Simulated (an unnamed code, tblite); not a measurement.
# The cluster C3Ti3: rung by rung

How do method and basis change the picture of the cluster C3Ti3 (singlet)?

Method: as each input shows; program: unnamed code, Gaussian basis.

Plan: GFN1-xTB, GFN2-xTB, PBE-D4/def2-TZVP, r2SCAN-D4/def2-TZVP, PBE-QIDH/def2-TZVP, BHLYP-D4/def2-TZVP, PBE-D4/def2-SVP, PBE0-D4/def2-SVP, HF/STO-3G, HF/6-31G, B3LYP-D4/6-31G, PBE0-D4/def2-TZVPD, PBE-D4/def2-TZVPD, r2SCAN-D4/def2-TZVPD, CCSD(T)/def2-SVP, MP2/def2-TZVP, RPA/def2-TZVP.

2 further runs of the same task are left out: 2 set aside as unsound or not needed. Runs told in other sessions of the task aren't counted.

**1. The relaxed structure**

The geometry is that of the singlet, from an earlier relaxation (PBE0-D4/def2-SVP). At that level it is the lowest of the isomers that a small search found.

6 atoms, charge 0, spin multiplicity 1.

Bond lengths: Ti1–C4 1.905 Å, Ti1–C5 1.880 Å, Ti2–C4 2.050 Å, Ti2–C5 2.268 Å, Ti2–C6 1.993 Å, Ti3–C4 2.155 Å, Ti3–C5 1.899 Å, Ti3–C6 1.876 Å, C4–C5 1.596 Å, C4–C6 1.438 Å. Angles: C4–Ti1–C5 49.9°, C4–Ti2–C5 43.0°, C4–Ti2–C6 41.7°, C5–Ti2–C6 72.6°, C4–Ti3–C5 45.8°, C4–Ti3–C6 41.1°, C5–Ti3–C6 84.2°, Ti1–C4–Ti2 78.0°, Ti1–C4–Ti3 120.9°, Ti1–C4–C5 64.3°, Ti1–C4–C6 143.9°, Ti2–C4–Ti3 75.0°, Ti2–C4–C5 75.8°, Ti2–C4–C6 67.0°, Ti3–C4–C5 58.6°, Ti3–C4–C6 59.0°, C5–C4–C6 113.0°, Ti1–C5–Ti2 73.1° and more.

No spin-orbit coupling is included.

PBE0-D4/def2-TZVP was run before; its log isn't repeated, and its numbers join the tables.

**2. GFN1-xTB**

Tight binding, by tblite at 300 K electronic temperature and without a spin-polarisation term:

```python
tblite.interface.Calculator('GFN1-xTB', numbers, positions, charge=0, uhf=0).singlepoint()
```

Energy -268.8494 eV, HOMO -9.80 eV, LUMO -9.54 eV.

**3. GFN2-xTB**

Tight binding, by tblite at 300 K electronic temperature and without a spin-polarisation term:

```python
tblite.interface.Calculator('GFN2-xTB', numbers, positions, charge=0, uhf=0).singlepoint()
```

Energy -289.6333 eV, HOMO -7.67 eV, LUMO -7.44 eV.

**4. PBE-D4/def2-TZVP**

start.molden holds the orbitals of an earlier run on this state, given as this run's starting guess.

in.yaml

```yaml
crystal:
  periodic: [false, false, false]
  atoms:
    - {symbol: Ti, position_ang: [0.553341, -1.801407, 0.509368]}
    - {symbol: Ti, position_ang: [-1.241389, -0.096646, 0.782114]}
    - {symbol: Ti, position_ang: [0.378409, 1.671451, -0.117353]}
    - {symbol: C, position_ang: [0.142563, -0.389591, -0.701426]}
    - {symbol: C, position_ang: [1.014284, 0.020203, 0.571573]}
    - {symbol: C, position_ang: [-0.847208, 0.595981, -1.044266]}
basis:
  gaussian: {orbitals: def2-TZVP, initial_orbitals: start.molden}
hamiltonian: {xc: pbe, dispersion: d4}
scf: {omitted_lower_state_checks: [starts]}
output: {orbitals: {seedname: orbitals}}
```

Launch:

```console
$ dft run in.yaml --threads 4 --pin off --events-out ev --progress --plain --max-ram 4787MiB
```

The program printed:

```text
Functional definition: PBE
  name "PBE"
  cite "Perdew, Burke & Ernzerhof, Phys. Rev. Lett. 77, 3865 (1996) doi:10.1103/PhysRevLett.77.3865"
  parent pbe
  parameter kappa = 0.804
  parameter beta = 0.06672455060314922
  exchange = pbe_x(kappa = kappa, mu = beta*pi^2/3)
  correlation = pbe_c(beta = beta)
these checks for a lower state are left out or cut short: starts
1779 factors; their error is unknown
mean field evaluation 1: about -72430.2610 eV, gradient 1.3e1 eV
mean field evaluation 2: about -72430.6218 eV, gradient 6.5e-1 eV
mean field evaluation 4: about -72430.6264 eV, gradient 2.7e-1 eV
mean field evaluation 8: about -72430.6265 eV, gradient 2.3e-5 eV
mean field -72430.62654154 eV, -2661.7764301596 hartree, gradient 2.3e-5 eV, S^2 0.000000; 0 other end points of the search recorded, 0 dependent functions left out
reference -72430.62658249 eV, -2661.7764316646 hartree; 42, 42 occupied and 186, 186 virtual orbitals, 1779 factors
Total energy: -72430.89386877 eV, -2661.7862542542 hartree
Checks for a lower state left out: starts
```

Run time: 5.5 s. Hardware: 4 threads of Arm Neoverse V1, shared host.

Report: HOMO -3.16 eV, LUMO -2.70 eV.

**5. r2SCAN-D4/def2-TZVP**

Edit in.yaml of step 4 so:

```diff
@@ -11,3 +11,3 @@
   gaussian: {orbitals: def2-TZVP, initial_orbitals: start.molden}
-hamiltonian: {xc: pbe, dispersion: d4}
+hamiltonian: {xc: r2scan, dispersion: d4}
 scf: {omitted_lower_state_checks: [starts]}
```

Same command.

The program printed:

```text
Functional definition: r2SCAN
  name "r2SCAN"
  cite "Furness, Kaplan, Ning, Perdew & Sun, J. Phys. Chem. Lett. 11, 8208 (2020) doi:10.1021/acs.jpclett.0c02405"
  cite "Furness, Kaplan, Ning, Perdew & Sun, J. Phys. Chem. Lett. 11, 9248 (2020) doi:10.1021/acs.jpclett.0c03077"
  parent r2scan
  parameter k0 = 0.174
  parameter k1 = 0.065
  parameter a1 = 4.9479
  exchange = r2scan_x(k0 = k0, k1 = k1, a1 = a1)
  correlation = r2scan_c
these checks for a lower state are left out or cut short: starts
1779 factors; their error is unknown
mean field evaluation 1: about -72446.9524 eV, gradient 8.0e0 eV
mean field evaluation 2: about -72447.1206 eV, gradient 2.9e-1 eV
mean field evaluation 4: about -72447.1175 eV, gradient 3.0e-1 eV
mean field evaluation 8: about -72447.1177 eV, gradient 1.6e-5 eV
mean field -72447.11765562 eV, -2662.3824674241 hartree, gradient 1.6e-5 eV, S^2 0.000000; 0 other end points of the search recorded, 0 dependent functions left out
reference -72447.11766946 eV, -2662.3824679324 hartree; 42, 42 occupied and 186, 186 virtual orbitals, 1779 factors
Total energy: -72447.16790200 eV, -2662.3843139445 hartree
Checks for a lower state left out: starts
```

Wall time 15 s (4 threads of Arm Neoverse V1, shared host).

From the report: HOMO -3.17 eV, LUMO -2.57 eV.

**6. PBE-QIDH/def2-TZVP**

Edit in.yaml of step 5 so:

```diff
@@ -11,4 +11,3 @@
   gaussian: {orbitals: def2-TZVP, initial_orbitals: start.molden}
-hamiltonian: {xc: r2scan, dispersion: d4}
+hamiltonian: {xc: {name: PBE-QIDH}}
 scf: {omitted_lower_state_checks: [starts]}
-output: {orbitals: {seedname: orbitals}}
```

Same command.

The program printed:

```text
Functional definition: PBE-QIDH
  name "PBE-QIDH"
  cite "Brémond, Sancho-García, Pérez-Jiménez & Adamo, J. Chem. Phys. 141, 031101 (2014) doi:10.1063/1.4890314"
  cite "Perdew, Burke & Ernzerhof, Phys. Rev. Lett. 77, 3865 (1996) doi:10.1103/PhysRevLett.77.3865"
  parameter a = 3^(-1/3)
  parameter c = 1/3
  exchange = (1 - a)*pbe_x + a*exact_x
  correlation = (1 - c)*pbe_c + c*(mp2_os + mp2_ss)
these checks for a lower state are left out or cut short: starts
1810 factors; integrals over basis functions are off by at most 9.5e-4 eV
mean field evaluation 1: about -72398.1095 eV, gradient 2.2e1 eV
mean field evaluation 2: about -72399.1348 eV, gradient 1.7e0 eV
mean field evaluation 4: about -72399.3115 eV, gradient 3.3e-1 eV
mean field evaluation 8: about -72399.5128 eV, gradient 2.3e-3 eV
mean field -72399.51276215 eV, -2660.6330198568 hartree, gradient 2.8e-6 eV, S^2 0.000000; 0 other end points of the search recorded, 0 dependent functions left out; unrestricted orbitals would lower it
18 core orbitals not correlated: weight in the atoms' cores, before any rotation towards them, 1.000 or more for the frozen orbitals, at most 0.000 for the correlated occupied ones
reference -72399.51277497 eV, -2660.6330203277 hartree; 24, 24 occupied and 186, 186 virtual orbitals, 1810 factors
second order -58.62467541 eV of doubles, -0.00000000 eV of singles
Total energy: -72419.05433344 eV, -2661.3511593557 hartree
Checks for a lower state left out: starts
```

It took 25 s on 4 threads of Arm Neoverse V1, shared host; peak memory 0.82 GiB.

 Doubts: restricted state is unstable towards broken spin symmetry.

**7. BHLYP-D4/def2-TZVP**

Edit in.yaml of step 6 so:

```diff
@@ -11,3 +11,4 @@
   gaussian: {orbitals: def2-TZVP, initial_orbitals: start.molden}
-hamiltonian: {xc: {name: PBE-QIDH}}
+hamiltonian: {xc: {name: BHLYP}, dispersion: d4}
 scf: {omitted_lower_state_checks: [starts]}
+output: {orbitals: {seedname: orbitals}}
```

The command is unchanged.

The program printed:

```text
Functional definition: BHLYP
  name "BHLYP"
  cite "Becke, J. Chem. Phys. 98, 1372 (1993) doi:10.1063/1.464304"
  cite "Becke, Phys. Rev. A 38, 3098 (1988) doi:10.1103/PhysRevA.38.3098"
  cite "Lee, Yang & Parr, Phys. Rev. B 37, 785 (1988) doi:10.1103/PhysRevB.37.785"
  parameter a = 0.5
  exchange = (1 - a)*b88_x + a*exact_x
  correlation = lyp_c
these checks for a lower state are left out or cut short: starts
2223 factors; their error is unknown
mean field evaluation 1: about -72441.6355 eV, gradient 1.1e1 eV
mean field evaluation 2: about -72441.9552 eV, gradient 7.2e-1 eV
mean field evaluation 4: about -72441.9895 eV, gradient 8.4e-3 eV
mean field evaluation 8: about -72442.7493 eV, gradient 1.9e-5 eV
mean field evaluation 16: about -72442.7493 eV, gradient 2.0e-4 eV
mean field -72442.74934852 eV, -2662.2219350988 hartree, gradient 3.8e-5 eV, S^2 0.000000; 0 other end points of the search recorded, 0 dependent functions left out
reference -72442.74949394 eV, -2662.2219404430 hartree; 42, 42 occupied and 186, 186 virtual orbitals, 2223 factors
Total energy: -72443.19420953 eV, -2662.2382834394 hartree
Checks for a lower state left out: starts
```

Wall time 34 s (4 threads of Arm Neoverse V1, shared host); peak memory 1.3 GiB.

HOMO -4.57 eV, LUMO -1.15 eV.

**8. PBE-D4/def2-SVP**

Edit in.yaml of step 7 so:

```diff
@@ -10,4 +10,4 @@
 basis:
-  gaussian: {orbitals: def2-TZVP, initial_orbitals: start.molden}
-hamiltonian: {xc: {name: BHLYP}, dispersion: d4}
+  gaussian: {orbitals: def2-SVP, initial_orbitals: start.molden}
+hamiltonian: {xc: pbe, dispersion: d4}
 scf: {omitted_lower_state_checks: [starts]}
```

Launched as before.

The program printed:

```text
Functional definition: PBE
  name "PBE"
  cite "Perdew, Burke & Ernzerhof, Phys. Rev. Lett. 77, 3865 (1996) doi:10.1103/PhysRevLett.77.3865"
  parent pbe
  parameter kappa = 0.804
  parameter beta = 0.06672455060314922
  exchange = pbe_x(kappa = kappa, mu = beta*pi^2/3)
  correlation = pbe_c(beta = beta)
these checks for a lower state are left out or cut short: starts
1614 factors; their error is unknown
mean field evaluation 1: about -72417.5071 eV, gradient 1.2e1 eV
mean field evaluation 2: about -72418.1017 eV, gradient 7.4e-1 eV
mean field evaluation 4: about -72418.0665 eV, gradient 2.1e-1 eV
mean field evaluation 8: about -72418.0666 eV, gradient 1.7e-5 eV
mean field -72418.06662058 eV, -2661.3148615776 hartree, gradient 1.7e-5 eV, S^2 0.000000; 0 other end points of the search recorded, 0 dependent functions left out
reference -72418.06666836 eV, -2661.3148633337 hartree; 42, 42 occupied and 93, 93 virtual orbitals, 1614 factors
Total energy: -72418.33395464 eV, -2661.3246859233 hartree
Checks for a lower state left out: starts
```

It took 3.5 s on 4 threads of Arm Neoverse V1, shared host.

Report: HOMO -2.96 eV, LUMO -2.48 eV.

**9. PBE0-D4/def2-SVP**

Edit in.yaml of step 8 so:

```diff
@@ -11,3 +11,3 @@
   gaussian: {orbitals: def2-SVP, initial_orbitals: start.molden}
-hamiltonian: {xc: pbe, dispersion: d4}
+hamiltonian: {xc: pbe0, dispersion: d4}
 scf: {omitted_lower_state_checks: [starts]}
```

Launched as before.

The program printed:

```text
Functional definition: PBE0
  name "PBE0"
  cite "Adamo & Barone, J. Chem. Phys. 110, 6158 (1999) doi:10.1063/1.478522"
  cite "Perdew, Burke & Ernzerhof, Phys. Rev. Lett. 77, 3865 (1996) doi:10.1103/PhysRevLett.77.3865"
  parent pbe
  parameter a = 0.25
  parameter kappa = 0.804
  parameter beta = 0.06672455060314922
  exchange = (1 - a)*pbe_x(kappa = kappa, mu = beta*pi^2/3) + a*exact_x
  correlation = pbe_c(beta = beta)
these checks for a lower state are left out or cut short: starts
1486 factors; integrals over basis functions are off by at most 9.5e-4 eV
mean field evaluation 1: about -72416.9672 eV, gradient 8.2e0 eV
mean field evaluation 2: about -72417.1956 eV, gradient 2.2e-1 eV
mean field evaluation 4: about -72417.3734 eV, gradient 8.5e-3 eV
mean field evaluation 8: about -72417.3734 eV, gradient 1.9e-5 eV
mean field -72417.37340731 eV, -2661.2893864600 hartree, gradient 1.9e-5 eV, S^2 0.000000; 0 other end points of the search recorded, 0 dependent functions left out
reference -72417.37344376 eV, -2661.2893877995 hartree; 42, 42 occupied and 93, 93 virtual orbitals, 1486 factors
Total energy: -72417.59734450 eV, -2661.2976159998 hartree
Checks for a lower state left out: starts
```

It took 6 s on 4 threads of Arm Neoverse V1, shared host.

From the report: HOMO -3.67 eV, LUMO -1.73 eV.

**10. HF/STO-3G**

Edit in.yaml of step 9 so:

```diff
@@ -10,4 +10,4 @@
 basis:
-  gaussian: {orbitals: def2-SVP, initial_orbitals: start.molden}
-hamiltonian: {xc: pbe0, dispersion: d4}
+  gaussian: {orbitals: STO-3G}
+hamiltonian: {xc: hf}
 scf: {omitted_lower_state_checks: [starts]}
```

Launched as before.

The program printed:

```text
Functional definition: HF
  name "HF"
  cite "Fock, Z. Phys. 61, 126 (1930) doi:10.1007/BF01340294"
  parent pbe
  exchange = exact_x
  correlation = 0
these checks for a lower state are left out or cut short: starts
953 factors; integrals over basis functions are off by at most 1.2e-4 eV
mean field evaluation 1: about -71584.9745 eV, gradient 5.7e1 eV
mean field evaluation 2: about -71585.1377 eV, gradient 5.7e1 eV
mean field evaluation 4: about -71594.9041 eV, gradient 1.0e1 eV
mean field evaluation 8: about -71595.4475 eV, gradient 7.7e-1 eV
mean field evaluation 16: about -71595.5149 eV, gradient 8.7e-5 eV
mean field -71595.50930655 eV, -2631.0864378363 hartree, gradient 2.7e-5 eV, S^2 0.000000; 0 other end points of the search recorded, 0 dependent functions left out
reference -71595.50930655 eV, -2631.0864378363 hartree; 42, 42 occupied and 27, 27 virtual orbitals, 953 factors
Total energy: -71595.50930655 eV, -2631.0864378363 hartree
Checks for a lower state left out: starts
```

Wall time 0.91 s (4 threads of Arm Neoverse V1, shared host).

Report: HOMO -2.05 eV, LUMO 3.90 eV.

**11. HF/6-31G**

Edit in.yaml of step 10 so:

```diff
@@ -10,3 +10,3 @@
 basis:
-  gaussian: {orbitals: STO-3G}
+  gaussian: {orbitals: 6-31G}
 hamiltonian: {xc: hf}
```

Same command.

The program printed:

```text
Functional definition: HF
  name "HF"
  cite "Fock, Z. Phys. 61, 126 (1930) doi:10.1007/BF01340294"
  parent pbe
  exchange = exact_x
  correlation = 0
these checks for a lower state are left out or cut short: starts
1593 factors; integrals over basis functions are off by at most 5.6e-4 eV
mean field evaluation 1: about -72305.8640 eV, gradient 9.1e1 eV
mean field evaluation 2: about -72305.8834 eV, gradient 9.1e1 eV
mean field evaluation 4: about -72318.0762 eV, gradient 7.4e1 eV
mean field evaluation 8: about -72330.3327 eV, gradient 3.9e0 eV
mean field evaluation 16: about -72331.0507 eV, gradient 3.6e-1 eV
mean field -72331.06168048 eV, -2658.1174890031 hartree, gradient 4.3e-5 eV, S^2 0.000000; 0 other end points of the search recorded, 0 dependent functions left out
reference -72331.06168048 eV, -2658.1174890031 hartree; 42, 42 occupied and 72, 72 virtual orbitals, 1593 factors
Total energy: -72331.06168048 eV, -2658.1174890031 hartree
Checks for a lower state left out: starts
```

Wall time 3.1 s (4 threads of Arm Neoverse V1, shared host).

From the report: HOMO -5.70 eV, LUMO 0.16 eV.

**12. B3LYP-D4/6-31G**

Edit in.yaml of step 11 so:

```diff
@@ -11,3 +11,3 @@
   gaussian: {orbitals: 6-31G}
-hamiltonian: {xc: hf}
+hamiltonian: {xc: {name: B3LYP}, dispersion: d4}
 scf: {omitted_lower_state_checks: [starts]}
```

Launched as before.

The program printed:

```text
Functional definition: B3LYP
  name "B3LYP"
  cite "Stephens, Devlin, Chabalowski & Frisch, J. Phys. Chem. 98, 11623 (1994) doi:10.1021/j100096a001"
  cite "Becke, Phys. Rev. A 38, 3098 (1988) doi:10.1103/PhysRevA.38.3098"
  cite "Lee, Yang & Parr, Phys. Rev. B 37, 785 (1988) doi:10.1103/PhysRevB.37.785"
  cite "Vosko, Wilk & Nusair, Can. J. Phys. 58, 1200 (1980) doi:10.1139/p80-159"
  parameter a0 = 0.2
  parameter ax = 0.72
  parameter ac = 0.81
  exchange = (1 - a0 - ax)*slater_x + ax*b88_x + a0*exact_x
  correlation = (1 - ac)*vwn_rpa_c + ac*lyp_c
these checks for a lower state are left out or cut short: starts
1593 factors; integrals over basis functions are off by at most 5.6e-4 eV
mean field evaluation 1: about -72410.1190 eV, gradient 1.1e2 eV
mean field evaluation 2: about -71791.4468 eV, gradient 4.7e2 eV
mean field evaluation 4: about -72264.3194 eV, gradient 3.0e2 eV
mean field evaluation 8: about -72443.2017 eV, gradient 3.5e-1 eV
mean field evaluation 16: about -72443.2054 eV, gradient 1.4e-4 eV
mean field -72443.20537823 eV, -2662.2386938816 hartree, gradient 1.9e-5 eV, S^2 0.000000; 0 other end points of the search recorded, 0 dependent functions left out
reference -72443.20558081 eV, -2662.2387013264 hartree; 42, 42 occupied and 72, 72 virtual orbitals, 1593 factors
Total energy: -72443.65384806 eV, -2662.2551748440 hartree
Checks for a lower state left out: starts
```

It took 6 s on 4 threads of Arm Neoverse V1, shared host.

Report: HOMO -3.69 eV, LUMO -2.17 eV.

**13. PBE0-D4/def2-TZVPD**

Edit in.yaml of step 12 so:

```diff
@@ -10,4 +10,4 @@
 basis:
-  gaussian: {orbitals: 6-31G}
-hamiltonian: {xc: {name: B3LYP}, dispersion: d4}
+  gaussian: {orbitals: def2-TZVPD, initial_orbitals: start.molden}
+hamiltonian: {xc: pbe0, dispersion: d4}
 scf: {omitted_lower_state_checks: [starts]}
```

Same command.

The program printed:

```text
Functional definition: PBE0
  name "PBE0"
  cite "Adamo & Barone, J. Chem. Phys. 110, 6158 (1999) doi:10.1063/1.478522"
  cite "Perdew, Burke & Ernzerhof, Phys. Rev. Lett. 77, 3865 (1996) doi:10.1103/PhysRevLett.77.3865"
  parent pbe
  parameter a = 0.25
  parameter kappa = 0.804
  parameter beta = 0.06672455060314922
  exchange = (1 - a)*pbe_x(kappa = kappa, mu = beta*pi^2/3) + a*exact_x
  correlation = pbe_c(beta = beta)
these checks for a lower state are left out or cut short: starts
1992 factors; their error is unknown
mean field evaluation 1: about -72429.5116 eV, gradient 6.7e0 eV
mean field evaluation 2: about -72429.5523 eV, gradient 9.3e-2 eV
mean field evaluation 4: about -72429.9039 eV, gradient 8.9e-4 eV
mean field -72429.90386407 eV, -2661.7498722526 hartree, gradient 2.2e-5 eV, S^2 0.000000; 0 other end points of the search recorded, 0 dependent functions left out
reference -72429.90389716 eV, -2661.7498734686 hartree; 42, 42 occupied and 213, 213 virtual orbitals, 1992 factors
Total energy: -72430.12779790 eV, -2661.7581016688 hartree
Checks for a lower state left out: starts
```

Run time: 15 s. Hardware: 4 threads of Arm Neoverse V1, shared host; peak memory 1.1 GiB.

Report: HOMO -3.87 eV, LUMO -2.01 eV.

**14. PBE-D4/def2-TZVPD**

Edit in.yaml of step 13 so:

```diff
@@ -11,3 +11,3 @@
   gaussian: {orbitals: def2-TZVPD, initial_orbitals: start.molden}
-hamiltonian: {xc: pbe0, dispersion: d4}
+hamiltonian: {xc: pbe, dispersion: d4}
 scf: {omitted_lower_state_checks: [starts]}
```

Launched as before.

The program printed:

```text
Functional definition: PBE
  name "PBE"
  cite "Perdew, Burke & Ernzerhof, Phys. Rev. Lett. 77, 3865 (1996) doi:10.1103/PhysRevLett.77.3865"
  parent pbe
  parameter kappa = 0.804
  parameter beta = 0.06672455060314922
  exchange = pbe_x(kappa = kappa, mu = beta*pi^2/3)
  correlation = pbe_c(beta = beta)
these checks for a lower state are left out or cut short: starts
1800 factors; their error is unknown
mean field evaluation 1: about -72430.2753 eV, gradient 1.5e1 eV
mean field evaluation 2: about -72430.6765 eV, gradient 7.0e-1 eV
mean field evaluation 4: about -72430.6715 eV, gradient 2.6e-1 eV
mean field evaluation 8: about -72430.6717 eV, gradient 1.5e-5 eV
mean field -72430.67169659 eV, -2661.7780895772 hartree, gradient 1.5e-5 eV, S^2 0.000000; 0 other end points of the search recorded, 0 dependent functions left out
reference -72430.67174056 eV, -2661.7780911928 hartree; 42, 42 occupied and 213, 213 virtual orbitals, 1800 factors
Total energy: -72430.93902683 eV, -2661.7879137824 hartree
Checks for a lower state left out: starts
```

Wall time 7.5 s (4 threads of Arm Neoverse V1, shared host).

HOMO -3.18 eV, LUMO -2.75 eV.

**15. r2SCAN-D4/def2-TZVPD**

Edit in.yaml of step 14 so:

```diff
@@ -11,3 +11,3 @@
   gaussian: {orbitals: def2-TZVPD, initial_orbitals: start.molden}
-hamiltonian: {xc: pbe, dispersion: d4}
+hamiltonian: {xc: r2scan, dispersion: d4}
 scf: {omitted_lower_state_checks: [starts]}
```

Same command.

The program printed:

```text
Functional definition: r2SCAN
  name "r2SCAN"
  cite "Furness, Kaplan, Ning, Perdew & Sun, J. Phys. Chem. Lett. 11, 8208 (2020) doi:10.1021/acs.jpclett.0c02405"
  cite "Furness, Kaplan, Ning, Perdew & Sun, J. Phys. Chem. Lett. 11, 9248 (2020) doi:10.1021/acs.jpclett.0c03077"
  parent r2scan
  parameter k0 = 0.174
  parameter k1 = 0.065
  parameter a1 = 4.9479
  exchange = r2scan_x(k0 = k0, k1 = k1, a1 = a1)
  correlation = r2scan_c
these checks for a lower state are left out or cut short: starts
1800 factors; their error is unknown
mean field evaluation 1: about -72446.9667 eV, gradient 1.0e1 eV
mean field evaluation 2: about -72447.1695 eV, gradient 3.8e-1 eV
mean field evaluation 4: about -72447.1544 eV, gradient 2.8e-1 eV
mean field evaluation 8: about -72447.1545 eV, gradient 2.3e-5 eV
mean field -72447.15452354 eV, -2662.3838222951 hartree, gradient 2.3e-5 eV, S^2 0.000000; 0 other end points of the search recorded, 0 dependent functions left out
reference -72447.15453847 eV, -2662.3838228438 hartree; 42, 42 occupied and 213, 213 virtual orbitals, 1800 factors
Total energy: -72447.20477102 eV, -2662.3856688559 hartree
Checks for a lower state left out: starts
```

Run time: 17 s. Hardware: 4 threads of Arm Neoverse V1, shared host.

Report: HOMO -3.19 eV, LUMO -2.60 eV.

(Part 1 of 2 ends here.)
